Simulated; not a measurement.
**ThSb: how the settings move a relaxation**

Question: which choices in the input matter for ThSb?

Program: an electronic-structure code. Level of theory: reference: DFT, r2SCAN, PAW with the program's default frozen-core files, scalar-relativistic; relaxation of atoms. These are calculated values, not measurements.

### 1 The starting structure

Symmetry: Fm-3m, No. 225, cubic system. Conventional cell: a = 6.318 Å, b = 6.318 Å, c = 6.318 Å, α = 90.00°, β = 90.00°, γ = 90.00°. Around Th (site symmetry m-3m) lie 6 Sb at 3.16 Å. Sb (site symmetry m-3m) has 6 Th at 3.16 Å as nearest neighbours.

As a file:

```
CELL_PARAMETERS angstrom
0.00000 3.15900 3.15900
3.15900 0.00000 3.15900
3.15900 3.15900 0.00000
ATOMIC_POSITIONS crystal
Th 0.00000 0.00000 0.00000
Sb 0.50000 0.50000 0.50000
```

### 2 The reference run

input.yaml reads:

```yaml
crystal:
  lattice:
    - [0.0, 3.159, 3.159]
    - [3.159, 0.0, 3.159]
    - [3.159, 3.159, 0.0]
  atoms:
    - { symbol: Th, position: [0.0, 0.0, 0.0] }
    - { symbol: Sb, position: [0.5, 0.5, 0.5] }
kpoints:
  mp_grid: { grid: [12, 12, 12] }
scf:
  occupations: { method: fermi_dirac, width: 0.1 }
hamiltonian:
  xc: r2scan
  pseudopotentials: { kind: paw }
relax:
  f_tol: 0.002
  max_steps: 80
output:
  forces: true
  stress: true
  write_density: true
  write_potential: true
  elf: true
  volumetric_format: npy
```

The run is started by

```
> dft run input.yaml --threads 1 --pin off --max-ram 3072MiB --backend cpu --events-out ev --progress --plain --runs-dir out
```

Excerpt of the output:

```text
[...]
Basis set: ecut = 500 eV, 1639 PW (Γ), exchange–correlation on 144×144×144 points (64 copies of the dense FFT grid, shifted against one another)
[...]
k-points: 72 of 1728
[...]
SCF iter   1: F=—  HF=-19745.855009 eV  |F-HF|=—  |Δ(HF+E_count)|=         —  Δρ=7.81e-3  dr2=7.60e-2  dr2_τ=8.18e-3  ethr=1.77e-3  ⟨swp⟩=5.1  Hψ=5741  notcnv=0
preconditioner: auto → Kerker (q_TF=auto, 2.369 Å⁻¹)  [metal: Δε(μ)=0.016 eV  Ē_g=5.905 eV  σ=0.100 eV  W_gap=0.04  n_scr=14 (ndim 8)  ℏωp=14.0 eV  f_vac=0.000  D(μ)=1.20/eV (n_scr^D=8)]
SCF iter   2: F=—  HF=-19745.889093 eV  |F-HF|=—  |Δ(HF+E_count)|=   3.41e-2  Δρ=4.16e-3  dr2=2.37e-2  dr2_τ=8.25e-4  ethr=2.81e-4  ⟨swp⟩=2.0  Hψ=2681  notcnv=0
[...]
relax step   1: F+E_penalty+E_count = -19745.88446509 eV  Δ(F+E_penalty+E_count) = +0.000e0 eV  max|allowed force component| = 2.014e-28 eV/Å  Δτ_max = 0.0000 Å  (7 SCF iters, accepted)
[...]
SCF iter   1: F=—  HF=-19745.884465 eV  |F-HF|=—  |Δ(HF+E_count)|=         —  Δρ=7.94e-6  dr2=6.51e-8  dr2_τ=8.19e-10  ethr=2.41e-10  ⟨swp⟩=1.0  Hψ=7860  notcnv=0
[...]
SCF iter   2: F=-19745.884465 eV  HF=-19745.884465 eV  |F-HF|=5.67e-8  |Δ(HF+E_count)|=   4.56e-8  Δρ=6.23e-6  dr2=3.99e-8  dr2_τ=1.88e-10  ethr=2.41e-10  ⟨swp⟩=8.1  Hψ=7579  notcnv=0
[...]
SCF converged after 2 iterations
Free energy (F): -19745.884465 eV
[...]
E sigma→0 (E₀):  -19745.862710 eV
[...]
Fermi energy:    13.186286 eV
[...]
  P = ⅓ Tr σ = 2.4476 GPa (24.476 kbar)
[...]
--- Relaxed structure (1 steps of the walk, 1 accepted, 0 SCFs on fresh bases) ---
[...]
```

It took 26 s on 1 thread of Arm Neoverse V2, shared host; peak memory 0.66 GiB.

### 3 Variant: eigensolver.kind davidson, dr2_threshold 1.0e-06, f_tol 0.05, max_displacement 0.1

Changes to input.yaml since step 2:

```diff
@@ -12,2 +12,4 @@
   occupations: { method: fermi_dirac, width: 0.1 }
+  eigensolver: { kind: davidson }
+  convergence: { dr2_threshold: 1.0e-06 }
 hamiltonian:
@@ -16,4 +18,5 @@
 relax:
-  f_tol: 0.002
+  f_tol: 0.05
   max_steps: 80
+  max_displacement: 0.1
 output:
@@ -21,5 +24 @@
   stress: true
-  write_density: true
-  write_potential: true
-  elf: true
-  volumetric_format: npy
```

The run is started by

```
> dft run input.yaml --threads 1 --pin off --max-ram 3072MiB --backend cpu --events-out ev --progress --plain --runs-dir out
```

Output:

```text
Warning: scf.convergence.dr2_threshold = 1e-6 eV is looser than this run's default, which is 1e-7 eV or tighter. The error in the forces grows as the threshold's square root, so leave the key out unless less accurate forces are enough
Warning: output.stress: scf.convergence.dr2_threshold = 1e-6 eV is looser than the 2e-10 eV advised for a printed stress (1e-10 eV for each atom of the cell: 2). What an SCF threshold leaves in a stress goes as its square root, and in the free energy as the threshold itself, and one threshold admits the most on a small cell: of the crystals measured, under no hybrid functional and no lock of the moments, on runs that ended without the residual-converged pass, on stresses that held no estimate of that error, the worst erred by over 100 MPa in a component at 1e-7 eV an atom and by under 5 at 1e-10. Every solve of this run answers to scf.convergence.dr2_threshold, and the tensor of one is reported: a single SCF on the reported geometry and on this run's grids (its basis.xc_grid and basis.ecutrho_ratio typed), with scf.convergence.dr2_threshold at 2e-10 eV or tighter, prints it and tightens no other solve. Else set scf.convergence.dr2_threshold to 2e-10 eV or tighter. The threshold is an SCF's pass mark: one that does not reach it within its budget of iterations ends unconverged, or closes short of it on a stop that the run arms, and scf.convergence.dr2_threshold's page says what that costs each kind of run
Engine: dft
Pseudopotentials: kind: paw
Pseudopotential: Th, paw, valence charge 12, recommended cutoff 500 eV (meta_gga), Th.paw
Pseudopotential: Sb, paw, valence charge 15, recommended cutoff 500 eV (meta_gga), Sb.paw
Functional definition: r2SCAN
  parameter k0 = 0.174
  parameter k1 = 0.065
  parameter a1 = 4.9479
  exchange = r2scan_x(k0 = k0, k1 = k1, a1 = a1)
  correlation = r2scan_c
Crystal: 2 atoms, lattice volume = 63.049 Å³
Basis set: ecut = 500 eV, 1639 PW (Γ), exchange–correlation on 144×144×144 points (64 copies of the dense FFT grid, shifted against one another)
Bands: 18, of which v1, the nominal top of the filled ones, is band 14 counted from 1 (13 counted from 0)
Symmetry: 48 space group operations
Space group: Fm-3m (ITA 225), of the structure as read, at distance tolerance 4.0e-5 Å
k-points: 72 of 1728
Non-local potential: Th, projectors of the file, l = 0: 3, l = 1: 2, l = 2: 2, l = 3: 3
Non-local potential: Sb, projectors of the file, l = 0: 2, l = 1: 2, l = 2: 2, l = 3: 2
PAW form: soft (Blöchl's): semilocal exchange-correlation on the pseudo side does not see the compensation charge
PAW frozen core: Th, regenerated for the run's functional (the file was generated under x = pbe(κ = 0.804, μ = 0.2195149727645171), c = pbe(β = 0.06672455060314922))
PAW frozen core: Sb, regenerated for the run's functional (the file was generated under x = pbe(κ = 0.804, μ = 0.2195149727645171), c = pbe(β = 0.06672455060314922))
PAW one-centre angular grid: Th, 974 points (default); XC on 160 Gauss nodes
PAW one-centre angular grid: Sb, 590 points (default); XC on 160 Gauss nodes
Initial density: superposition of atomic densities (neutral atoms: chi_scale 0, normalization atom), corrected by the library's trained network
Initial wavefunctions: pseudopotential atomic-orbital guess
Functional: x = r2scan, c = r2scan; τ floored in thin density (d = 2e-4 eV/Å³)
SCF iter   1: F=—  HF=-19745.850891 eV  |F-HF|=—  |Δ(HF+E_count)|=         —  Δρ=7.69e-3  dr2=7.50e-2  dr2_τ=8.20e-3  ethr=1.77e-3  ⟨swp⟩=6.4  Hψ=6100  notcnv=0
preconditioner: auto → Kerker (q_TF=auto, 2.369 Å⁻¹)  [metal: Δε(μ)=0.016 eV  Ē_g=5.905 eV  σ=0.100 eV  W_gap=0.04  n_scr=14 (ndim 8)  ℏωp=14.0 eV  f_vac=0.000  D(μ)=1.20/eV (n_scr^D=8)]
SCF iter   2: F=—  HF=-19745.888507 eV  |F-HF|=—  |Δ(HF+E_count)|=   3.76e-2  Δρ=4.50e-3  dr2=2.78e-2  dr2_τ=7.21e-4  ethr=2.78e-4  ⟨swp⟩=5.7  Hψ=3897  notcnv=0  defer=18
iter 3 solved again at ethr=2.62e-6 eV; its pass at ethr=1.03e-4 eV (dr2=7.08e-4 eV) is discarded
SCF iter   3: F=—  HF=-19745.884311 eV  |F-HF|=—  |Δ(HF+E_count)|=   4.20e-3  Δρ=1.08e-3  dr2=7.52e-4  dr2_τ=9.53e-5  ethr=2.62e-6  ⟨swp⟩=5.3  Hψ=7545  notcnv=0  defer=1
SCF iter   4: F=—  HF=-19745.884410 eV  |F-HF|=—  |Δ(HF+E_count)|=   9.92e-5  Δρ=3.72e-4  dr2=1.18e-4  dr2_τ=4.16e-6  ethr=2.62e-6  ⟨swp⟩=6.0  Hψ=3501  notcnv=0
SCF iter   5: F=—  HF=-19745.884460 eV  |F-HF|=—  |Δ(HF+E_count)|=   4.97e-5  Δρ=1.81e-4  dr2=4.29e-5  dr2_τ=1.01e-6  ethr=4.39e-7  ⟨swp⟩=4.4  Hψ=2827  notcnv=0
SCF iter   6: F=—  HF=-19745.884464 eV  |F-HF|=—  |Δ(HF+E_count)|=   4.58e-6  Δρ=5.55e-5  dr2=1.25e-6  dr2_τ=6.22e-8  ethr=1.59e-7  ⟨swp⟩=4.7  Hψ=3246  notcnv=0
SCF iter   7: F=-19745.884465 eV  HF=-19745.884465 eV  |F-HF|=1.20e-7  |Δ(HF+E_count)|=   7.05e-7  Δρ=1.36e-5  dr2=1.64e-7  dr2_τ=3.43e-9  ethr=4.62e-9  ⟨swp⟩=6.6  Hψ=4416  notcnv=0
SCF 1 converged in 7 iterations: F = -19745.884465 eV  dr2 = 1.64e-7
  Residual-converged pass: ⟨swp⟩=4.0  Hψ=3522  notcnv=0  max |occ|·‖R‖ = 2.1e-5 eV (tolerance 2.1e-5 eV)  dr2=1.66e-7  dr2_τ=4.16e-9  dr2_onsite=6.82e-9  max |Δocc| = 2.8e-8
relax step   1: F+E_penalty+E_count = -19745.88446506 eV  Δ(F+E_penalty+E_count) = +0.000e0 eV  max|allowed force component| = 2.014e-28 eV/Å  Δτ_max = 0.0000 Å  (7 SCF iters, accepted)
Initial density: handed on by an earlier stage of this run
Initial wavefunctions: those handed on with the density
iter 1 solved again at ethr=6.13e-10 eV; its pass at ethr=1.00e-1 eV (dr2=1.66e-7 eV) is discarded
SCF iter   1: F=—  HF=-19745.884465 eV  |F-HF|=—  |Δ(HF+E_count)|=         —  Δρ=1.38e-5  dr2=1.66e-7  dr2_τ=4.16e-9  ethr=6.13e-10  ⟨swp⟩=2.1  Hψ=3653  notcnv=0
preconditioner: auto → Kerker (q_TF=auto, 2.369 Å⁻¹)  [metal: Δε(μ)=0.013 eV  Ē_g=5.655 eV  σ=0.100 eV  W_gap=0.03  n_scr=14 (ndim 8)  ℏωp=14.0 eV  f_vac=0.000  D(μ)=1.29/eV (n_scr^D=8)]
SCF iter   2: F=-19745.884465 eV  HF=-19745.884465 eV  |F-HF|=8.28e-8  |Δ(HF+E_count)|=   5.25e-8  Δρ=9.86e-6  dr2=9.58e-8  dr2_τ=7.22e-10  ethr=6.13e-10  ⟨swp⟩=2.0  Hψ=2346  notcnv=0
SCF 2 converged in 2 iterations: F = -19745.884465 eV  dr2 = 9.58e-8
  Residual-converged pass: ⟨swp⟩=2.5  Hψ=2327  notcnv=0  max |occ|·‖R‖ = 2.1e-5 eV (tolerance 2.1e-5 eV)  dr2=9.54e-8  dr2_τ=7.48e-10  dr2_onsite=1.13e-9  max |Δocc| = 1.3e-8
NSCF: frozen V_eff on 72 k-points
the band table was solved once a step of the walk had ended and its energy, with any forces and stress, was formed, with the checks that follow a solve (9749 applications of the Hamiltonian). They found nothing against the state; the energy, forces and stress were not computed again (output.eigenvalues in the input reference)
SCF converged after 2 iterations
Free energy (F): -19745.884465 eV
Harris-Foulkes:  -19745.884465 eV  (|F-HF|=8.28e-8)
Internal energy: -19745.840955 eV  (E = F + TS)
E sigma→0 (E₀):  -19745.862710 eV
Entropy (-TS):   -0.043510 eV (-21.755 meV/atom)
Fermi energy:    13.186223 eV
--- Per-component energies (eV) ---
  E_band       = -174.975783
  E_kinetic    = 432.468278
  E_local      = -1997.355339  (includes V_loc(G=0)·N_el)
  E_nonlocal   = 521.371516
  E_hartree    = 851.738389
  E_xc         = -500.471225
  E_vxc        = -298.178287  (∫ρ·V_xc dr)
  E_paw        = -16679.241699  (= ΣΔE_a)
  E_vpaw       = -553.273925  (= ΣTr[D̂ρ^β])
  E_aug_tail   = -0.000001  (compensation charges beyond the density's cutoff)
  E_vtau       = 16.521963  (kinetic-family band-sum trace: ∫τ·v_τ [+ j·A + Jᵃ·Aᵃ] dr)
  E_ewald      = -2375.004711
  E_core_change = 0.653836  (= ΣΔE_core)
  E_smearing   = -0.043510  (= −TS)
  E_closure    = -0.000000  (closes the sum)
  Σ components = -19745.884465   (vs F -19745.884465, Δ=0.00e0)
--- Forces (eV/Å), atoms counted from 1 ---
  atom   1  Th    -0.00000000     0.00000000     0.00000000
  atom   2  Sb     0.00000000     0.00000000     0.00000000
  max |Σ_I F_I| component: 5.94e-28 eV/Å
--- Stress (GPa, compression-positive) ---
        2.447819      -0.000000      -0.000000
       -0.000000       2.447819      -0.000000
       -0.000000      -0.000000       2.447819
  P = ⅓ Tr σ = 2.4478 GPa (24.478 kbar)
--- Band table (eV; the first three rows and the last of 72) ---
  k-point 0: bands = ["-28.2735", "-16.3238", "-16.3238", "-16.2726", "-16.2726", "-16.2726", "-5.7018", "-5.7018", "-5.7018", "2.1234", "11.7534", "11.7534", "11.7534", "13.1901", "13.1901", "13.1901", "14.0350", "14.0350"]
  k-point 1: bands = ["-28.2724", "-16.3242", "-16.3242", "-16.2726", "-16.2724", "-16.2724", "-5.7403", "-5.7016", "-5.7016", "2.2348", "11.3570", "11.5046", "11.5046", "13.1914", "13.2852", "13.2852", "14.2290", "14.2290"]
  k-point 2: bands = ["-28.2695", "-16.3253", "-16.3253", "-16.2724", "-16.2719", "-16.2719", "-5.8424", "-5.7010", "-5.7010", "2.5482", "10.5149", "11.0029", "11.0029", "13.1958", "13.5196", "13.5196", "14.5731", "14.5731"]
  k-point 71: bands = ["-28.2541", "-16.3266", "-16.3173", "-16.2709", "-16.2709", "-16.2671", "-5.9660", "-5.9660", "-5.8664", "3.3752", "9.5496", "10.4527", "10.4527", "13.7407", "13.7407", "14.8270", "14.8270", "14.9461"]
--- Relaxed structure (1 steps of the walk, 1 accepted, 0 SCFs on fresh bases) ---
  F+E_penalty+E_count = -19745.88446506 eV   max|allowed force component| = 2.014e-28 eV/Å
  atoms:
    - { symbol: Th, position: [0.0, 0.0, 0.0] }
    - { symbol: Sb, position: [0.49999999999999994, 0.49999999999999994, 0.49999999999999994] }
```

It took 25 s on 1 thread of Arm Neoverse V2, shared host; peak memory 0.59 GiB.

Energy and cycle count are those of the reference, so the change (solver, convergence setting and walk settings) left the result and the number of cycles as they were.

### 4 Side by side

```tsv
run	ending	energy change	pressure (GPa)	gap (eV)	force (eV/Å)	cycles	time
reference	converged	0	2.4	0.00	0.00	9	26 s
1: eigensolver.kind davidson, dr2_threshold 1.0e-06, f_tol 0.05, max_displacement 0.1	converged	0.0 meV/atom	2.4	0.00	0.00	9	25 s
```

Times don't compare one to one where runs were asked for different outputs or read a saved state (see the inputs); cycles may leave out searches for a lower state.

Energy and cycle count are those of the reference, so the change (solver, convergence setting and walk settings) left the result and the number of cycles as they were. Symmetry fixes the atoms and the cell is held, so no setting can move this relaxation. 
